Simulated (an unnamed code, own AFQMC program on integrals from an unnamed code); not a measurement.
# AlBGeH (quartet): quantum Monte Carlo beside coupled cluster at distance Al1–H4 = 5.523 Å, cc-pVDZ, part 2 of 2

unnamed code, Gaussian basis, and an in-house AFQMC program on its integrals; all values are calculated; cc-pVDZ, frozen cores. The steps go on from the part before.

## Step 12: CCSD(T) on ROHF

in.yaml

```yaml
crystal:
  periodic: [false, false, false]
  atoms:
    - {symbol: Al, position_ang: [0.000000, 0.219760, 1.670913]}
    - {symbol: Ge, position_ang: [0.000000, 0.135106, -0.777423]}
    - {symbol: B, position_ang: [0.000000, -1.572238, 0.391610]}
    - {symbol: H, position_ang: [0.000000, 1.244023, 7.098105]}
basis:
  gaussian: {orbitals: cc-pVDZ}
magnetization: {spin_polarized: false, initial_magnetization: 3}
correlation: {method: ccsd_t, electrons: outside_noble_gas, hamiltonian_folder: ham}
```

Run with:

```console
> dft run in.yaml --threads 1 --pin off --events-out ev --progress --plain --max-ram 1843MiB
```

The program printed (excerpt; [...] marks lines left out):

```text
Functional definition: HF
  name "HF"
  cite "Fock, Z. Phys. 61, 126 (1930) doi:10.1007/BF01340294"
  parent pbe
[...]
686 factors; integrals over basis functions are off by at most 7.6e-4 eV
[...]
mean field -63736.84665399 eV, -2342.2859121478 hartree, gradient 4.4e-6 eV, S^2 3.750000; 19 other end points of the search recorded, 0 dependent functions left out
[...]
determinant -63736.84665399 eV, -2342.2859121478 hartree, with singles and doubles -63743.16945511 eV, -2342.5182708031 hartree
determinant -63736.51148065 eV, -2342.2735947547 hartree, with singles and doubles -63742.66029428 eV, -2342.4995594877 hartree
determinant -63736.07687805 eV, -2342.2576234036 hartree, with singles and doubles -63742.39501406 eV, -2342.4898106196 hartree
determinant -63734.93575429 eV, -2342.2156878792 hartree, with singles and doubles -63740.64819135 eV, -2342.4256160690 hartree
[...]
determinant -63733.83033301 eV, -2342.1750643965 hartree, with singles and doubles -63740.37565918 eV, -2342.4156006965 hartree
determinant -63736.84665399 eV, -2342.2859121478 hartree, with singles and doubles -63743.17663388 eV, -2342.5185346182 hartree
determinant -63736.51148065 eV, -2342.2735947547 hartree, with singles and doubles -63742.71559915 eV, -2342.5015919044 hartree
[...]
unrestricted determinant -63737.34363779 eV, -2342.3041759657 hartree, S^2 4.7254
20 core orbitals not correlated: weight in the atoms' cores, before any rotation towards them, 1.000 or more for the frozen orbitals, at most 0.000 for the correlated occupied ones
reference -63736.84665399 eV, -2342.2859121478 hartree; 7, 4 occupied and 37, 40 virtual orbitals, 686 factors
second order -5.63786303 eV of doubles, -0.13274224 eV of singles
cycle   1  -6.32998145 eV  change   -1.6e-6 eV  update   2.0e-6
perturbative correction -0.51496184 eV, -0.0189244985 hartree
Total energy: -63743.69159728 eV, -2342.5374591740 hartree
```

It took 64 s on 1 thread of Arm Neoverse V1, shared host; peak memory 0.34 GiB.

From the report: correlation -6.8449 eV; T1 0.051; largest double amplitude 0.09.

This run also writes the integrals to the folder ham.

## Step 13: CCSDT(Q) on ROHF

in.yaml, as its differences from that of step 12:

```diff
@@ -10,2 +10,2 @@
 magnetization: {spin_polarized: false, initial_magnetization: 3}
-correlation: {method: ccsd_t, electrons: outside_noble_gas, hamiltonian_folder: ham}
+correlation: {method: ccsdt_q, electrons: outside_noble_gas}
```

Same command.

The program printed (excerpt; [...] marks lines left out):

```text
Functional definition: HF
  name "HF"
  cite "Fock, Z. Phys. 61, 126 (1930) doi:10.1007/BF01340294"
  parent pbe
[...]
1215 factors; integrals over basis functions are off by at most 2.0e-7 eV
[...]
mean field -63736.84673372 eV, -2342.2859150777 hartree, gradient 3.9e-6 eV, S^2 3.750000; 19 other end points of the search recorded, 0 dependent functions left out
[...]
determinant -63736.84673372 eV, -2342.2859150777 hartree, with singles and doubles -63743.16953288 eV, -2342.5182736611 hartree
determinant -63736.51155808 eV, -2342.2735976002 hartree, with singles and doubles -63742.66037143 eV, -2342.4995623230 hartree
determinant -63736.07694419 eV, -2342.2576258343 hartree, with singles and doubles -63742.39508745 eV, -2342.4898133166 hartree
determinant -63734.93582788 eV, -2342.2156905835 hartree, with singles and doubles -63740.64824719 eV, -2342.4256181212 hartree
[...]
determinant -63733.83041077 eV, -2342.1750672540 hartree, with singles and doubles -63740.37572647 eV, -2342.4156031694 hartree
determinant -63736.84673372 eV, -2342.2859150777 hartree, with singles and doubles -63743.17671156 eV, -2342.5185374727 hartree
determinant -63736.51155808 eV, -2342.2735976002 hartree, with singles and doubles -63742.71567665 eV, -2342.5015947524 hartree
[...]
unrestricted determinant -63737.34371122 eV, -2342.3041786641 hartree, S^2 4.7254
20 core orbitals not correlated: weight in the atoms' cores, before any rotation towards them, 1.000 or more for the frozen orbitals, at most 0.000 for the correlated occupied ones
reference -63736.84673372 eV, -2342.2859150777 hartree; 7, 4 occupied and 37, 40 virtual orbitals, 1215 factors
second order -5.63787632 eV of doubles, -0.13274145 eV of singles
cycle   1  -5.88346387 eV  change   -1.1e-1 eV  update   1.5e-1
[...]
cycle  29  -6.88270886 eV  change    8.0e-7 eV  update   7.0e-7
perturbative correction -0.05882099 eV, -0.0021616316 hartree
Total energy: -63743.78826357 eV, -2342.5410115947 hartree
```

Wall time 2.4 min (1 thread of Arm Neoverse V1, shared host); peak memory 0.59 GiB.

From the report: correlation -6.9415 eV; T1 0.053; largest double amplitude 0.11.

## Step 14: Phaseless AFQMC, CISD trial on ROHF

It reads the integrals that the CCSD(T) run on this determinant wrote.

Run with:

```console
> afqmc ham --method phaseless --trial cisd --walkers 60 --populations 1 --least-time 40 --time-step 0.005 --steps-per-block 50 --equilibration-blocks 40 --max-blocks 300 --target-error 0.0008 --factor-cut 1e-05 --start spin_pure --seed 9377 --release-times 0.24,0.51,0.99,1.62,2.4 --release-step 0.03 --release-every 4 --taylor-order 6
```

The program printed:

```text
orbitals 44  electrons 7 4  factors 339 of 686
reference energy -2342.28591215 Eh
CCSD correlation -0.23262247 Eh in 19 cycles, weight of the determinant in the CISD state 0.7816
energy of the start -2342.518533 Eh
 block  time / (1/Eh)  mean weight  energy / Eh
     1     0.250  0.9998  -2342.514557
     2     0.500  1.0019  -2342.517208
     3     0.750  1.0009  -2342.518254
     4     1.000  1.0002  -2342.521115
     5     1.250  0.9994  -2342.528064
     6     1.500  0.9996  -2342.528982
     7     1.750  0.9995  -2342.530161
     8     2.000  1.0009  -2342.531736
     9     2.250  0.9997  -2342.540315
    10     2.500  1.0009  -2342.546711
    17     4.250  1.0002  -2342.535539
    25     6.250  1.0005  -2342.547514
    33     8.250  0.9997  -2342.531129
    41    10.250  0.9989  -2342.548661
    49    12.250  0.9989  -2342.542909
    57    14.250  1.0003  -2342.534009
    65    16.250  1.0004  -2342.546839
    73    18.250  0.9996  -2342.532420
    81    20.250  1.0016  -2342.540355
    89    22.250  1.0005  -2342.534565
    97    24.250  1.0013  -2342.528161
   105    26.250  0.9992  -2342.541521
   113    28.250  1.0007  -2342.544654
   121    30.250  0.9993  -2342.541473
   129    32.250  0.9994  -2342.552741
   137    34.250  0.9987  -2342.530897
   145    36.250  1.0017  -2342.528860
   153    38.250  1.0007  -2342.532806
   161    40.250  1.0005  -2342.541457
   169    42.250  1.0008  -2342.536206
   177    44.250  1.0000  -2342.531122
   185    46.250  1.0004  -2342.538153
   193    48.250  0.9995  -2342.526381
   201    50.250  1.0002  -2342.529298
   209    52.250  1.0007  -2342.545670
   217    54.250  1.0002  -2342.537089
   225    56.250  1.0018  -2342.527945
   233    58.250  0.9996  -2342.536538
   241    60.250  1.0014  -2342.537626
   249    62.250  0.9989  -2342.530180
   257    64.250  0.9999  -2342.528987
   265    66.250  1.0016  -2342.559873
   273    68.250  1.0002  -2342.547495
   281    70.250  1.0004  -2342.534313
   289    72.250  1.0004  -2342.551172
   297    74.250  1.0011  -2342.543941
   305    76.250  0.9995  -2342.534195
   313    78.250  0.9992  -2342.539351
   321    80.250  1.0013  -2342.535674
   329    82.250  1.0008  -2342.526927
   337    84.250  1.0003  -2342.536480
blocks merged  error / Eh  count
     1  0.000479  300
     2  0.000606  150
     4  0.000770  75
     8  0.000932  37
    16  0.001022  18
    32  0.001047  9
released: time / (1/Eh)  energy / Eh  error  mean overlap
  0.24  -2342.537804  0.001252  0.9994
  0.51  -2342.538152  0.001156  1.0092
  0.99  -2342.539513  0.001022  1.0113
  1.62  -2342.539793  0.000998  1.0167
  2.40  -2342.541701  0.001408  1.0328
energy -2342.537859 +/- 0.001022 Eh
```

Energy -63743.7025 ± 0.0278 eV. Caveats: constraint bias not in the error.

## Step 15: Phaseless AFQMC, single-determinant trial on ROHF

It reads the integrals that the CCSD(T) run on this determinant wrote.

Run with:

```console
> afqmc ham --method phaseless --trial hf --walkers 120 --populations 1 --least-time 40 --time-step 0.005 --steps-per-block 20 --equilibration-blocks 160 --max-blocks 600 --target-error 0.0024000000000000002 --factor-cut 1e-05 --start spin_pure --seed 534 --taylor-order 6
```

The program printed:

```text
orbitals 44  electrons 7 4  factors 339 of 686
reference energy -2342.28591215 Eh
CCSD correlation -0.23262247 Eh in 19 cycles, weight of the determinant in the CISD state 0.7816
energy of the start -2342.285916 Eh
 block  time / (1/Eh)  mean weight  energy / Eh
     1     0.100  1.0004  -2342.318243
     2     0.200  1.0000  -2342.341332
     3     0.300  1.0020  -2342.361143
     4     0.400  1.0002  -2342.381043
     5     0.500  1.0010  -2342.395659
     6     0.600  1.0003  -2342.404724
     7     0.700  1.0006  -2342.413281
     8     0.800  1.0007  -2342.424847
     9     0.900  1.0011  -2342.435321
    10     1.000  1.0006  -2342.440742
    15     1.500  1.0002  -2342.475412
    29     2.900  1.0006  -2342.526212
    43     4.300  0.9997  -2342.522369
    57     5.700  0.9995  -2342.597160
    71     7.100  0.9998  -2342.513759
    85     8.500  1.0019  -2342.536612
    99     9.900  0.9997  -2342.543117
   113    11.300  1.0003  -2342.538077
   127    12.700  1.0018  -2342.532945
   141    14.100  1.0000  -2342.532950
   155    15.500  0.9989  -2342.529360
   169    16.900  0.9995  -2342.564860
   183    18.300  0.9981  -2342.504674
   197    19.700  1.0003  -2342.518929
   211    21.100  1.0006  -2342.497858
   225    22.500  0.9999  -2342.504179
   239    23.900  0.9994  -2342.509134
   253    25.300  1.0007  -2342.541007
   267    26.700  0.9987  -2342.516644
   281    28.100  0.9995  -2342.552020
   295    29.500  0.9989  -2342.539424
   309    30.900  1.0001  -2342.490968
   323    32.300  1.0017  -2342.525631
   337    33.700  1.0024  -2342.514882
   351    35.100  1.0006  -2342.529697
   365    36.500  0.9988  -2342.542000
   379    37.900  0.9997  -2342.541932
   393    39.300  0.9968  -2342.489323
   407    40.700  0.9985  -2342.511429
   421    42.100  1.0010  -2342.531968
   435    43.500  1.0008  -2342.527363
   449    44.900  0.9992  -2342.526455
   463    46.300  0.9993  -2342.538764
   477    47.700  0.9994  -2342.532586
   491    49.100  1.0001  -2342.516788
   505    50.500  1.0001  -2342.533027
   519    51.900  1.0000  -2342.527422
   533    53.300  1.0004  -2342.515108
   547    54.700  1.0002  -2342.535930
   561    56.100  0.9979  -2342.545600
blocks merged  error / Eh  count
     1  0.000859  410
     2  0.001155  205
     4  0.001518  102
     8  0.002008  51
    16  0.002323  25
    32  0.002746  12
energy -2342.523985 +/- 0.002323 Eh
```

Energy -63743.3250 ± 0.0632 eV. Caveats: constraint bias not in the error.

## Step 16: All levels side by side

On the UHF determinant, counted from CCSDT(Q) (a yardstick, not exact):

| level | energy (eV) | from CCSDT(Q) (kJ/mol) | statistical error (kJ/mol) |
| --- | --- | --- | --- |
| HF | -63737.2855 | +628.1 |  |
| MP2 | -63742.1109 | +162.5 |  |
| CCSD | -63743.1756 | +59.7 |  |
| CCSD(T) | -63743.6378 | +15.1 |  |
| CCSDT(Q) | -63743.7948 | 0.0 |  |
| Phaseless AFQMC, CISD trial, step 0.005, 60 walkers | -63743.6771 | +11.4 | 2.8 |
| Phaseless AFQMC, single-determinant trial, step 0.005, 120 walkers | -63743.4473 | +33.5 | 7.7 |

On the ROHF determinant, counted from CCSDT(Q) (a yardstick, not exact):

| level | energy (eV) | from CCSDT(Q) (kJ/mol) | statistical error (kJ/mol) |
| --- | --- | --- | --- |
| HF | -63736.8467 | +669.8 |  |
| MP2 | -63742.6173 | +113.0 |  |
| CCSD | -63743.1766 | +59.0 |  |
| CCSD(T) | -63743.6916 | +9.3 |  |
| CCSDT(Q) | -63743.7883 | 0.0 |  |
| Phaseless AFQMC, CISD trial, step 0.005, 60 walkers | -63743.7025 | +8.3 | 2.7 |
| Phaseless AFQMC, single-determinant trial, step 0.005, 120 walkers | -63743.3250 | +44.7 | 6.1 |

The functionals' totals stand on their own zeros and serve differences with other points: PBE -63787.005 eV; r2SCAN -63798.696 eV; PBE0 -63788.985 eV; B3LYP -63801.902 eV; wB97M-V -63795.971 eV; B2PLYP -63784.707 eV.

## Step 17: Results

What follows sums up all 2 parts.

```
                                                       quantity               value
                                   CCSD(T) on UHF from CCSDT(Q)        +15.1 kJ/mol
               Phaseless AFQMC, CISD trial on UHF from CCSDT(Q)  +11.4 ± 2.8 kJ/mol
 Phaseless AFQMC, single-determinant trial on UHF from CCSDT(Q)  +33.5 ± 7.7 kJ/mol
                                  CCSD(T) on ROHF from CCSDT(Q)         +9.3 kJ/mol
              Phaseless AFQMC, CISD trial on ROHF from CCSDT(Q)   +8.3 ± 2.7 kJ/mol
Phaseless AFQMC, single-determinant trial on ROHF from CCSDT(Q)  +44.7 ± 6.1 kJ/mol
```

On UHF the phaseless walk with the CISD trial lies +11.4 kJ/mol from CCSDT(Q), 4 times its error bar. On ROHF the phaseless walk with the CISD trial lies +8.3 kJ/mol from CCSDT(Q), 3 times its error bar. Error bars are statistical and leave out the constraint, the time step and what remains of the start.
